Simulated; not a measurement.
# Ir3Rh2: a closer look at a trial structure, part 2 of 4

Aim: for this structure of Ir3Rh2, see whether it has a gap, which orbitals make up the states near it and how charge is shared, tighten the relaxation, compute its phonons and get its elastic tensor.

DFT PBE, scalar-relativistic, plane waves, PAW. The steps go on from the part before.

## Step 3: Relaxing to 0.001 eV/Å, on the response runs' mesh and smearing

File input.yaml:

```yaml
crystal:
  lattice:
    - [-1.3630662338, 1.3630662338, 9.6325911782]
    - [1.3630662338, -1.3630662338, 9.6325911782]
    - [1.3630662338, 1.3630662338, -9.6325911782]
  atoms:
    - { symbol: Ir, position: [0.8997415379, 0.8997415379, 0.0] }
    - { symbol: Ir, position: [0.1002584621, 0.1002584621, 0.0] }
    - { symbol: Ir, position: [0.5, 0.5, 0.0] }
    - { symbol: Rh, position: [0.3004048846, 0.3004048846, 0.0] }
    - { symbol: Rh, position: [0.6995951154, 0.6995951154, 0.0] }
basis:
  ecutwfc: 420
kpoints:
  mp_grid: { grid: [20, 20, 20] }
hamiltonian:
  xc: pbe
scf:
  occupations: { method: fermi_dirac, width: 0.15 }
output:
  forces: true
  stress: true
  eigenvalues: true
relax:
  adjacent_minimum: "off"
  f_tol: 0.001
  max_steps: 60
  cell: { stress_tol: 0.01 }
```

Command:

```bash
dft run input.yaml --threads 4 --pin off --max-ram 8192MiB --backend cpu --events-out ev --progress --plain --runs-dir out
```

The log of the run:

```text
Warning: RAYON_NUM_THREADS=4 ignored (pool sized by the plan → 4); use --threads N
basis.fft_grid_basis auto: the FFT boxes are laid along the combinations [[1, 0, 1], [0, 1, 1], [0, 0, 1]] of the cell's own vectors, 2.726, 2.726 and 9.824 Å long. The dense box has 20×20×72 points. Along the cell's own vectors, as sized, it would have 72×72×72, 12.96 times as many. Of the 16 symmetry operations that the crystal satisfies within crystal.symmetry.tolerance (time reversal apart; of a slab, those that keep its plane) the dense box along the cell's own vectors carries 16, and the one as laid loses 12 of those. basis.fft_grid_basis: typed keeps the cell's own vectors: state it where this run's energies or levels are differenced outside the engine with another run's, or held beside a run that keeps those vectors.
band count auto-derived: 52 (N_el = 85.0; filled up to band 43; 51 by the electrons, moments and atoms)
Engine: dft, x86_64-unknown-linux-gnu
Pseudopotentials: kind: paw
Pseudopotential: Ir, paw, valence charge 17, recommended cutoff 420 eV (normal), Ir.paw
Pseudopotential: Rh, paw, valence charge 17, recommended cutoff 420 eV (normal), Rh.paw
Functional definition: PBE
  parameter kappa = 0.804
  parameter beta = 0.06672455060314922
  exchange = pbe_x(kappa = kappa, mu = beta*pi^2/3)
  correlation = pbe_c(beta = beta)
Crystal: 5 atoms, lattice volume = 71.587 Å³
Basis set: ecut = 420 eV, 1437 PW (Γ), FFT grids on a1+a3, a2+a3, a3, exchange–correlation on 40×40×144 points (8 copies of the dense FFT grid, shifted against one another)
Bands: 52, of which v1, the nominal top of the filled ones, is band 43 counted from 1 (42 counted from 0)
Symmetry: 16 space group operations
Space group: I4/mmm (ITA 139), of the structure as read, at distance tolerance 4.2e-5 Å
k-points: 641 of 8000
Non-local potential: Ir, projectors of the file, l = 0: 3, l = 1: 2, l = 2: 2, l = 3: 1
Non-local potential: Rh, projectors of the file, l = 0: 3, l = 1: 2, l = 2: 2, l = 3: 1
PAW form: soft (Blöchl's): semilocal exchange-correlation on the pseudo side does not see the compensation charge
PAW one-centre angular grid: Ir, 590 points (default); XC on 64 Gauss nodes
PAW one-centre angular grid: Rh, 590 points (default); XC on 64 Gauss nodes
Initial density: superposition of atomic densities (neutral atoms: chi_scale 0, normalization atom), corrected by the library's trained network
Initial wavefunctions: pseudopotential atomic-orbital guess
Functional: x = pbe(κ = 0.804, μ = 0.2195149727645171), c = pbe(β = 0.06672455060314922)
SCF iter   1: F=—  HF=-48611.961480 eV  |F-HF|=—  |Δ(HF+E_count)|=         —  Δρ=4.75e-3  dr2=3.15e-2  ethr=1.77e-3  ⟨swp⟩=5.9  Hψ=108140  notcnv=0  defer=17
preconditioner: auto → Kerker (q_TF=auto, 2.808 Å⁻¹)  [metal: Δε(μ)=0.003 eV  Ē_g=7.212 eV  σ=0.150 eV  W_gap=0.00  n_scr=24 (ndim 8)  ℏωp=29.4 eV  f_vac=0.000  D(μ)=5.70/eV (n_scr^D=70)]
SCF iter   2: F=—  HF=-48611.965881 eV  |F-HF|=—  |Δ(HF+E_count)|=   4.40e-3  Δρ=2.54e-3  dr2=9.67e-3  ethr=3.71e-5  ⟨swp⟩=1.9  Hψ=45170  notcnv=0  defer=17
SCF iter   3: F=—  HF=-48611.966801 eV  |F-HF|=—  |Δ(HF+E_count)|=   9.20e-4  Δρ=3.29e-4  dr2=5.00e-4  ethr=1.14e-5  ⟨swp⟩=1.0  Hψ=33178  notcnv=0  defer=17
SCF iter   4: F=—  HF=-48611.966775 eV  |F-HF|=—  |Δ(HF+E_count)|=   2.57e-5  Δρ=1.40e-4  dr2=4.48e-5  ethr=5.88e-7  ⟨swp⟩=1.0  Hψ=33179  notcnv=0  defer=17
SCF iter   5: F=—  HF=-48611.966777 eV  |F-HF|=—  |Δ(HF+E_count)|=   2.22e-6  Δρ=2.95e-5  dr2=1.79e-6  ethr=5.27e-8  ⟨swp⟩=1.7  Hψ=40384  notcnv=0  defer=17
SCF iter   6: F=-48611.966777 eV  HF=-48611.966777 eV  |F-HF|=3.97e-8  |Δ(HF+E_count)|=   5.87e-8  Δρ=5.89e-6  dr2=5.44e-8  ethr=1.18e-10  ⟨swp⟩=4.3  Hψ=125847  notcnv=0
SCF 1 converged in 6 iterations: F = -48611.966777 eV  dr2 = 5.44e-8
relax step   1: F+E_penalty+E_count = -48611.96677708 eV  Δ(F+E_penalty+E_count) = +0.000e0 eV  max|allowed force component| = 1.008e-2 eV/Å  Δτ_max = 0.0000 Å  P = +0.813 GPa  Ω = 71.587 Å³  (6 SCF iters, dr2 threshold 1.00e-7 eV, accepted)
Crystal: 5 atoms, lattice volume = 72.079 Å³
Initial density: handed on by an earlier stage of this run
Initial wavefunctions: those handed on with the density
iter 1 solved again at ethr=9.06e-6 eV; its pass at ethr=3.10e-3 eV (dr2=7.70e-3 eV) is discarded
SCF iter   1: F=—  HF=-48611.966042 eV  |F-HF|=—  |Δ(HF+E_count)|=         —  Δρ=1.47e-3  dr2=7.75e-3  ethr=9.06e-6  ⟨swp⟩=1.0  Hψ=101571  notcnv=0
preconditioner: auto → Kerker (q_TF=auto, 2.804 Å⁻¹)  [metal: Δε(μ)=0.002 eV  Ē_g=7.151 eV  σ=0.150 eV  W_gap=0.00  n_scr=24 (ndim 8)  ℏωp=29.3 eV  f_vac=0.000  D(μ)=5.77/eV (n_scr^D=78)]
SCF iter   2: F=—  HF=-48611.965887 eV  |F-HF|=—  |Δ(HF+E_count)|=   1.55e-4  Δρ=6.95e-4  dr2=2.25e-3  ethr=9.06e-6  ⟨swp⟩=1.0  Hψ=33332  notcnv=0
SCF iter   3: F=—  HF=-48611.965827 eV  |F-HF|=—  |Δ(HF+E_count)|=   6.08e-5  Δρ=1.06e-4  dr2=8.56e-5  ethr=2.64e-6  ⟨swp⟩=1.0  Hψ=33332  notcnv=0
SCF iter   4: F=—  HF=-48611.965824 eV  |F-HF|=—  |Δ(HF+E_count)|=   2.63e-6  Δρ=2.96e-5  dr2=5.15e-6  ethr=1.01e-7  ⟨swp⟩=1.0  Hψ=33332  notcnv=0
SCF iter   5: F=—  HF=-48611.965824 eV  |F-HF|=—  |Δ(HF+E_count)|=   1.60e-7  Δρ=1.06e-5  dr2=5.74e-7  ethr=6.06e-9  ⟨swp⟩=1.0  Hψ=33383  notcnv=0
SCF iter   6: F=-48611.965824 eV  HF=-48611.965824 eV  |F-HF|=1.43e-9  |Δ(HF+E_count)|=   2.79e-8  Δρ=2.74e-6  dr2=4.86e-9  ethr=5.88e-10  ⟨swp⟩=3.5  Hψ=81079  notcnv=0
SCF 2 converged in 6 iterations: F = -48611.965824 eV  dr2 = 4.86e-9
relax step   2: F+E_penalty+E_count = -48611.96582369 eV  Δ(F+E_penalty+E_count) = +9.534e-4 eV  max|allowed force component| = 7.911e-3 eV/Å  Δτ_max = 0.0015 Å  P = -1.249 GPa  Ω = 72.079 Å³  energy of the carried Pulay correction = -2.861e-4 eV  (6 SCF iters, dr2 threshold 5.00e-7 eV, rejected (line search))
Crystal: 5 atoms, lattice volume = 71.783 Å³
iter 1 solved again at ethr=3.28e-6 eV; its pass at ethr=3.10e-3 eV (dr2=2.78e-3 eV) is discarded
SCF iter   1: F=—  HF=-48611.967254 eV  |F-HF|=—  |Δ(HF+E_count)|=         —  Δρ=8.72e-4  dr2=2.75e-3  ethr=3.28e-6  ⟨swp⟩=1.0  Hψ=98881  notcnv=0
preconditioner: auto → Kerker (q_TF=auto, 2.806 Å⁻¹)  [metal: Δε(μ)=0.000 eV  Ē_g=7.188 eV  σ=0.150 eV  W_gap=0.00  n_scr=24 (ndim 8)  ℏωp=29.4 eV  f_vac=0.000  D(μ)=5.72/eV (n_scr^D=70)]
SCF iter   2: F=—  HF=-48611.967199 eV  |F-HF|=—  |Δ(HF+E_count)|=   5.48e-5  Δρ=4.13e-4  dr2=8.06e-4  ethr=3.23e-6  ⟨swp⟩=1.0  Hψ=33332  notcnv=0
SCF iter   3: F=—  HF=-48611.967179 eV  |F-HF|=—  |Δ(HF+E_count)|=   2.06e-5  Δρ=6.30e-5  dr2=3.14e-5  ethr=9.49e-7  ⟨swp⟩=1.0  Hψ=33332  notcnv=0
SCF iter   4: F=—  HF=-48611.967173 eV  |F-HF|=—  |Δ(HF+E_count)|=   5.59e-6  Δρ=1.83e-5  dr2=1.91e-6  ethr=3.70e-8  ⟨swp⟩=1.0  Hψ=33332  notcnv=0
SCF iter   5: F=—  HF=-48611.967176 eV  |F-HF|=—  |Δ(HF+E_count)|=   2.84e-6  Δρ=6.25e-6  dr2=2.02e-7  ethr=2.25e-9  ⟨swp⟩=1.0  Hψ=33383  notcnv=0
SCF iter   6: F=—  HF=-48611.967176 eV  |F-HF|=—  |Δ(HF+E_count)|=   1.03e-8  Δρ=1.67e-6  dr2=1.83e-9  ethr=2.37e-10  ⟨swp⟩=1.2  Hψ=33466  notcnv=0
SCF iter   7: F=—  HF=-48611.967176 eV  |F-HF|=—  |Δ(HF+E_count)|=  4.37e-11  Δρ=6.32e-7  dr2=3.70e-10  ethr=2.15e-12  ⟨swp⟩=2.0  Hψ=46671  notcnv=0
SCF iter   8: F=—  HF=-48611.967176 eV  |F-HF|=—  |Δ(HF+E_count)|=  4.37e-11  Δρ=1.57e-7  dr2=3.24e-11  ethr=1.00e-12  ⟨swp⟩=1.0  Hψ=33332  notcnv=0
SCF iter   9: F=—  HF=-48611.967176 eV  |F-HF|=—  |Δ(HF+E_count)|=  2.18e-11  Δρ=6.36e-8  dr2=4.80e-12  ethr=1.00e-12  ⟨swp⟩=1.0  Hψ=33332  notcnv=0
SCF iter  10: F=-48611.967176 eV  HF=-48611.967176 eV  |F-HF|=0.00e0  |Δ(HF+E_count)|=  1.46e-11  Δρ=2.35e-8  dr2=6.03e-13  ethr=1.00e-12  ⟨swp⟩=4.0  Hψ=111050  notcnv=0
SCF 3 converged in 10 iterations: F = -48611.967176 eV  dr2 = 6.03e-13
relax step   3: F+E_penalty+E_count = -48611.96717574 eV  Δ(F+E_penalty+E_count) = -3.987e-4 eV  max|allowed force component| = 1.269e-3 eV/Å  Δτ_max = 0.0011 Å  P = -0.007 GPa  Ω = 71.783 Å³  energy of the carried Pulay correction = -1.140e-4 eV  (10 SCF iters, accepted)
Crystal: 5 atoms, lattice volume = 71.781 Å³
iter 1 solved again at ethr=1.06e-10 eV; its pass at ethr=3.10e-3 eV (dr2=9.01e-8 eV) is discarded
SCF iter   1: F=—  HF=-48611.967177 eV  |F-HF|=—  |Δ(HF+E_count)|=         —  Δρ=7.32e-6  dr2=6.54e-8  ethr=1.06e-10  ⟨swp⟩=3.3  Hψ=142614  notcnv=0
preconditioner: auto → Kerker (q_TF=auto, 2.806 Å⁻¹)  [metal: Δε(μ)=0.001 eV  Ē_g=7.189 eV  σ=0.150 eV  W_gap=0.00  n_scr=24 (ndim 8)  ℏωp=29.4 eV  f_vac=0.000  D(μ)=5.73/eV (n_scr^D=78)]
SCF iter   2: F=—  HF=-48611.967177 eV  |F-HF|=—  |Δ(HF+E_count)|=   4.08e-7  Δρ=3.91e-6  dr2=2.08e-8  ethr=7.70e-11  ⟨swp⟩=1.0  Hψ=33332  notcnv=0
SCF iter   3: F=—  HF=-48611.967177 eV  |F-HF|=—  |Δ(HF+E_count)|=  5.75e-10  Δρ=5.24e-7  dr2=5.56e-10  ethr=2.45e-11  ⟨swp⟩=1.0  Hψ=33332  notcnv=0
SCF iter   4: F=—  HF=-48611.967177 eV  |F-HF|=—  |Δ(HF+E_count)|=  3.64e-11  Δρ=1.41e-7  dr2=1.23e-10  ethr=1.00e-12  ⟨swp⟩=1.1  Hψ=33983  notcnv=0
iter 5 did not close the SCF: its close was put off for the readings that it lacked (scf_convergence_deferred on its scf_iter line)
SCF iter   5: F=-48611.967177 eV  HF=-48611.967177 eV  |F-HF|=2.91e-11  |Δ(HF+E_count)|=  7.28e-12  Δρ=7.50e-8  dr2=1.85e-11  ethr=1.00e-12  ⟨swp⟩=1.0  Hψ=33332  notcnv=0
iter 6 did not close the SCF: its close was put off for the readings that it lacked (scf_convergence_deferred on its scf_iter line)
SCF iter   6: F=-48611.967177 eV  HF=-48611.967177 eV  |F-HF|=0.00e0  |Δ(HF+E_count)|=  1.46e-11  Δρ=2.83e-8  dr2=2.62e-13  ethr=1.00e-12  ⟨swp⟩=1.0  Hψ=33332  notcnv=0
iter 7 did not close the SCF: its close was put off for the readings that it lacked (scf_convergence_deferred on its scf_iter line)
SCF iter   7: F=-48611.967177 eV  HF=-48611.967177 eV  |F-HF|=2.91e-11  |Δ(HF+E_count)|=  3.64e-11  Δρ=5.23e-9  dr2=5.76e-14  ethr=1.00e-12  ⟨swp⟩=1.0  Hψ=33332  notcnv=0
iter 8 did not close the SCF: its close was put off for the readings that it lacked (scf_convergence_deferred on its scf_iter line)
SCF iter   8: F=-48611.967177 eV  HF=-48611.967177 eV  |F-HF|=0.00e0  |Δ(HF+E_count)|=  2.18e-11  Δρ=2.30e-9  dr2=2.40e-15  ethr=1.00e-12  ⟨swp⟩=1.0  Hψ=33332  notcnv=0
SCF iter   9: F=-48611.967177 eV  HF=-48611.967177 eV  |F-HF|=7.28e-12  |Δ(HF+E_count)|=    0.00e0  Δρ=6.34e-10  dr2=6.09e-16  ethr=1.00e-12  ⟨swp⟩=1.0  Hψ=69238  notcnv=0
SCF 4 converged in 9 iterations: F = -48611.967177 eV  dr2 = 6.09e-16
relax step   4: F+E_penalty+E_count = -48611.96717679 eV  Δ(F+E_penalty+E_count) = -1.046e-6 eV  max|allowed force component| = 5.384e-4 eV/Å  Δτ_max = 0.0000 Å  P = -0.000 GPa  Ω = 71.781 Å³  energy of the carried Pulay correction = -1.131e-4 eV  (9 SCF iters, dr2 threshold 1.01e-10 eV, accepted)
Initial wavefunctions: pseudopotential atomic-orbital guess (no wavefunctions were taken with the density)
iter 1 solved again at ethr=6.66e-8 eV; its pass at ethr=3.10e-3 eV (dr2=5.66e-5 eV) is discarded
SCF iter   1: F=—  HF=-48611.967285 eV  |F-HF|=—  |Δ(HF+E_count)|=         —  Δρ=8.29e-6  dr2=9.16e-9  ethr=6.66e-8  ⟨swp⟩=3.2  Hψ=186056  notcnv=0
eigensolver tolerance schedule: the retry pair's looser diagonalisation over-reported the residual by 6181.42 of it (diagonalisation noise at 0.15 of the residual, at the tolerance the schedule requests for it); recorded, not acted on — ethr = c·dr2/N_el stays at c = 1.0e-1
SCF iter   2: F=—  HF=-48611.967287 eV  |F-HF|=—  |Δ(HF+E_count)|=   1.98e-6  Δρ=4.30e-6  dr2=2.04e-9  ethr=1.08e-11  ⟨swp⟩=3.0  Hψ=75226  notcnv=0
SCF iter   3: F=—  HF=-48611.967287 eV  |F-HF|=—  |Δ(HF+E_count)|=  3.78e-10  Δρ=6.59e-7  dr2=1.70e-10  ethr=2.40e-12  ⟨swp⟩=3.0  Hψ=61262  notcnv=0
SCF iter   4: F=—  HF=-48611.967287 eV  |F-HF|=—  |Δ(HF+E_count)|=  2.18e-11  Δρ=1.17e-7  dr2=1.25e-11  ethr=1.00e-12  ⟨swp⟩=1.0  Hψ=33332  notcnv=0
SCF iter   5: F=—  HF=-48611.967287 eV  |F-HF|=—  |Δ(HF+E_count)|=  7.28e-12  Δρ=3.76e-8  dr2=2.44e-12  ethr=1.00e-12  ⟨swp⟩=1.0  Hψ=33332  notcnv=0
iter 6 did not close the SCF: its close was put off for the readings that it lacked (scf_convergence_deferred on its scf_iter line)
SCF iter   6: F=-48611.967287 eV  HF=-48611.967287 eV  |F-HF|=2.91e-11  |Δ(HF+E_count)|=  1.46e-11  Δρ=1.00e-8  dr2=3.92e-13  ethr=1.00e-12  ⟨swp⟩=1.0  Hψ=33332  notcnv=0
iter 7 did not close the SCF: its close was put off for the readings that it lacked (scf_convergence_deferred on its scf_iter line)
SCF iter   7: F=-48611.967287 eV  HF=-48611.967287 eV  |F-HF|=1.46e-11  |Δ(HF+E_count)|=  2.18e-11  Δρ=3.02e-9  dr2=2.16e-14  ethr=1.00e-12  ⟨swp⟩=1.0  Hψ=33332  notcnv=0
iter 8 did not close the SCF: its close was put off for the readings that it lacked (scf_convergence_deferred on its scf_iter line)
SCF iter   8: F=-48611.967287 eV  HF=-48611.967287 eV  |F-HF|=1.46e-11  |Δ(HF+E_count)|=  2.18e-11  Δρ=6.77e-10  dr2=2.38e-15  ethr=1.00e-12  ⟨swp⟩=1.0  Hψ=33332  notcnv=0
iter 9 did not close the SCF: its close was put off for the readings that it lacked (scf_convergence_deferred on its scf_iter line)
SCF iter   9: F=-48611.967287 eV  HF=-48611.967287 eV  |F-HF|=2.18e-11  |Δ(HF+E_count)|=  2.91e-11  Δρ=2.70e-10  dr2=2.32e-17  ethr=1.00e-12  ⟨swp⟩=1.0  Hψ=33332  notcnv=0
SCF iter  10: F=-48611.967287 eV  HF=-48611.967287 eV  |F-HF|=1.46e-11  |Δ(HF+E_count)|=  7.28e-12  Δρ=8.49e-11  dr2=5.68e-18  ethr=1.00e-12  ⟨swp⟩=1.0  Hψ=69437  notcnv=0
SCF 5 converged in 10 iterations: F = -48611.967287 eV  dr2 = 5.68e-18
relax step   5: F+E_penalty+E_count = -48611.96728741 eV  Δ(F+E_penalty+E_count) = -1.106e-4 eV  max|allowed force component| = 5.470e-4 eV/Å  Δτ_max = 0.0000 Å  P = -0.002 GPa  Ω = 71.781 Å³  stress off target by 2.01e-3 GPa  SCF on the basis re-selected at this cell (its energy is not comparable with the rows above)  (10 SCF iters)
basis re-selected at this cell: Δ(F+E_penalty+E_count) = -1.106e-4 eV, ΔP = -0.002 GPa vs the last step (what re-selecting the basis moved, of the pressure what is left beyond the Pulay correction that the steps carried, after the strain that the cell walked since its last selection, with what the two solves' SCF thresholds leave and, on support functions, any second-order correction that the steps lacked; it is no measure of the basis error at this ecutwfc). This SCF's stress stands 2.01e-3 GPa from its target on what of the cell is left free (relax.cell.stress_tol is 1.00e-2 GPa) and its largest allowed force component is 5.47e-4 eV/Å (relax.f_tol is 1.00e-3 eV/Å): within both
SCF converged after 10 iterations
Free energy (F): -48611.967287 eV
Harris-Foulkes:  -48611.967287 eV  (|F-HF|=1.46e-11)
Internal energy: -48611.539372 eV  (E = F + TS)
E sigma→0 (E₀):  -48611.753330 eV
Entropy (-TS):   -0.427916 eV (-85.583 meV/atom)
Fermi energy:    23.639923 eV
--- Per-component energies (eV) ---
  E_band       = -474.280024
  E_kinetic    = 3012.344964
  E_local      = -6473.563112  (includes V_loc(G=0)·N_el)
  E_nonlocal   = 926.808695
  E_hartree    = 2376.839946
  E_xc         = -1246.814010
  E_vxc        = -1456.242054  (∫ρ·V_xc dr)
  E_paw        = -34843.692731  (= ΣΔE_a)
  E_vpaw       = -1237.310306  (= ΣTr[D̂ρ^β])
  E_aug_tail   = 0.001897  (compensation charges beyond the density's cutoff)
  E_ewald      = -12363.465020
  E_smearing   = -0.427916  (= −TS)
  E_closure    = 0.000000  (closes the sum)
  Σ components = -48611.967287   (vs F -48611.967287, Δ=0.00e0)
--- Forces (eV/Å), atoms counted from 1 ---
  atom   1  Ir    -0.00000000    -0.00000000    -0.00030379
  atom   2  Ir     0.00000000    -0.00000000     0.00030379
  atom   3  Ir    -0.00000000     0.00000000     0.00000000
  atom   4  Rh     0.00000000     0.00000000     0.00054695
  atom   5  Rh     0.00000000     0.00000000    -0.00054695
  max |Σ_I F_I| component: 7.59e-19 eV/Å
--- Stress (GPa, compression-positive) ---
       -0.001935       0.000000       0.000000
        0.000000      -0.001935       0.000000
        0.000000       0.000000      -0.002011
  P = ⅓ Tr σ = -0.0020 GPa (-0.020 kbar)
--- Band table (eV; the first three rows and the last of 641) ---
  k-point 0: bands = ["-69.1410", "-68.9996", "-68.9938", "-55.1478", "-55.0892", "-26.2161", "-25.8912", "-25.8603", "-25.8603", "-25.6995", "-25.6773", "-25.6773", "-25.6250", "-25.6250", "-23.1527", "-22.8732", "-22.8732", "-22.8664", "-22.7632", "-22.7632", "13.4529", "15.4813", "16.1347", "16.8993", "17.0586", "17.5972", "17.6146", "18.9454", "19.1296", "20.1975", "20.1975", "20.3818", "21.2931", "21.3492", "21.4079", "21.4079", "21.4776", "21.4776", "22.5970", "22.6107", "23.1247", "23.1704", "23.9884", "23.9925", "23.9925", "24.0747", "24.2557", "24.3509", "24.3776", "24.3776", "36.5627", "36.5627"]
  k-point 1: bands = ["-69.1397", "-68.9986", "-68.9931", "-55.1456", "-55.0884", "-26.2111", "-25.9217", "-25.8702", "-25.8336", "-25.7244", "-25.6862", "-25.6631", "-25.6380", "-25.6327", "-23.1497", "-22.8995", "-22.8813", "-22.8462", "-22.7725", "-22.7698", "13.5934", "15.5958", "16.2537", "16.9912", "17.1516", "17.6867", "17.6949", "18.9839", "19.1597", "20.1057", "20.2587", "20.4443", "20.9269", "21.0253", "21.4072", "21.4726", "21.7494", "21.7893", "22.4896", "22.6412", "22.8858", "22.9176", "23.1952", "23.2162", "23.9598", "23.9919", "24.2035", "24.3751", "25.3783", "25.5369", "35.7432", "36.4809"]
  k-point 2: bands = ["-69.1361", "-68.9957", "-68.9909", "-55.1391", "-55.0860", "-26.1970", "-25.9647", "-25.8990", "-25.8026", "-25.7632", "-25.7118", "-25.6743", "-25.6550", "-25.6545", "-23.1413", "-22.9321", "-22.9050", "-22.8313", "-22.7988", "-22.7890", "14.0044", "15.9265", "16.5972", "17.2640", "17.4131", "17.9306", "17.9399", "19.0800", "19.2202", "19.8667", "20.3934", "20.6094", "20.6311", "20.8013", "21.4293", "21.4789", "21.6805", "21.7598", "21.8995", "21.9227", "22.1969", "22.7585", "23.4046", "23.5044", "23.7277", "23.8127", "23.9905", "24.3678", "26.5990", "26.8597", "34.7671", "35.9267"]
  k-point 640: bands = ["-69.1410", "-68.9996", "-68.9938", "-55.1478", "-55.0892", "-26.2163", "-25.8907", "-25.8603", "-25.8603", "-25.6999", "-25.6773", "-25.6773", "-25.6251", "-25.6251", "-23.1526", "-22.8732", "-22.8732", "-22.8665", "-22.7632", "-22.7632", "13.5655", "15.0283", "16.1974", "16.8584", "17.3585", "17.7960", "17.8429", "18.3747", "19.6997", "20.1929", "20.3419", "20.3419", "20.7440", "20.7440", "21.5605", "21.6113", "22.1918", "22.2316", "22.6620", "22.6620", "22.7406", "22.7506", "22.8196", "22.8196", "23.5754", "23.8142", "24.4369", "24.9184", "24.9184", "26.0147", "34.6690", "35.6734"]
--- Relaxed structure (4 steps of the walk, 3 accepted, 1 SCFs on fresh bases) ---
  F+E_penalty+E_count = -48611.96728741 eV   max|allowed force component| = 5.470e-4 eV/Å   (the final SCF, on the basis selected at the relaxed cell)
  cell:  # Å, volume = 71.7815 Å³
    - [-1.364450287902827, 1.364450287902827, 9.63910720822813]
    - [1.364450287902827, -1.364450287902827, 9.63910720822813]
    - [1.364450287902827, 1.364450287902827, -9.63910720822813]
  atoms:
    - { symbol: Ir, position: [0.8997976354774277, 0.8997976354774277, -1.317936418000134e-34] }
    - { symbol: Ir, position: [0.10020236452257232, 0.10020236452257232, 4.4535766921204654e-36] }
    - { symbol: Ir, position: [0.5000000000000001, 0.5000000000000001, -1.369311199421211e-34] }
    - { symbol: Rh, position: [0.3004515603914233, 0.3004515603914233, -4.5362880004132947e-35] }
    - { symbol: Rh, position: [0.6995484396085767, 0.6995484396085767, -1.124712867214037e-34] }
```

Wall time 6 min (4 threads of Intel Xeon at 2.50GHz (Skylake/Cascade Lake), shared host); peak memory 1.7 GiB.

Step by step:

| step | energy from step 1 (eV/cell) | largest force component (eV/Å) | pressure (GPa) | volume (Å³) |
| --- | --- | --- | --- | --- |
| 1 | 0.0000 | 0.0101 | 0.81 | 71.59 |
| 2 | 0.0010 | 0.0079 | -1.25 | 72.08 |
| 3 | -0.0004 | 0.0013 | -0.01 | 71.78 |
| 4 | -0.0004 | 0.0005 | 0.00 | 71.78 |
| 5 | -0.0005 | 0.0005 | 0.00 | 71.78 |

Step 1 is the start. Step 5 repeats the geometry before it on a plane-wave basis chosen anew for that cell, so its energy need not be comparable with the rows above. Step 2 was tried and not accepted.

Lengths and angles in the start's conventional setting:

|  | before | after | change |
| --- | --- | --- | --- |
| a (Å) | 2.726 | 2.729 | +0.1 % |
| b (Å) | 2.726 | 2.729 | +0.1 % |
| c (Å) | 19.265 | 19.278 | +0.1 % |
| volume (Å³/atom) | 14.32 | 14.36 | +0.3 % |
| shortest distance (Å) | 2.716 | 2.719 | +0.1 % |
| space group (0.01 Å) | I4/mmm | I4/mmm | same |

Forces and stress were held to the start's 16 operations: a distortion of lower symmetry was not tested.

(Continued in part 3 of 4.)
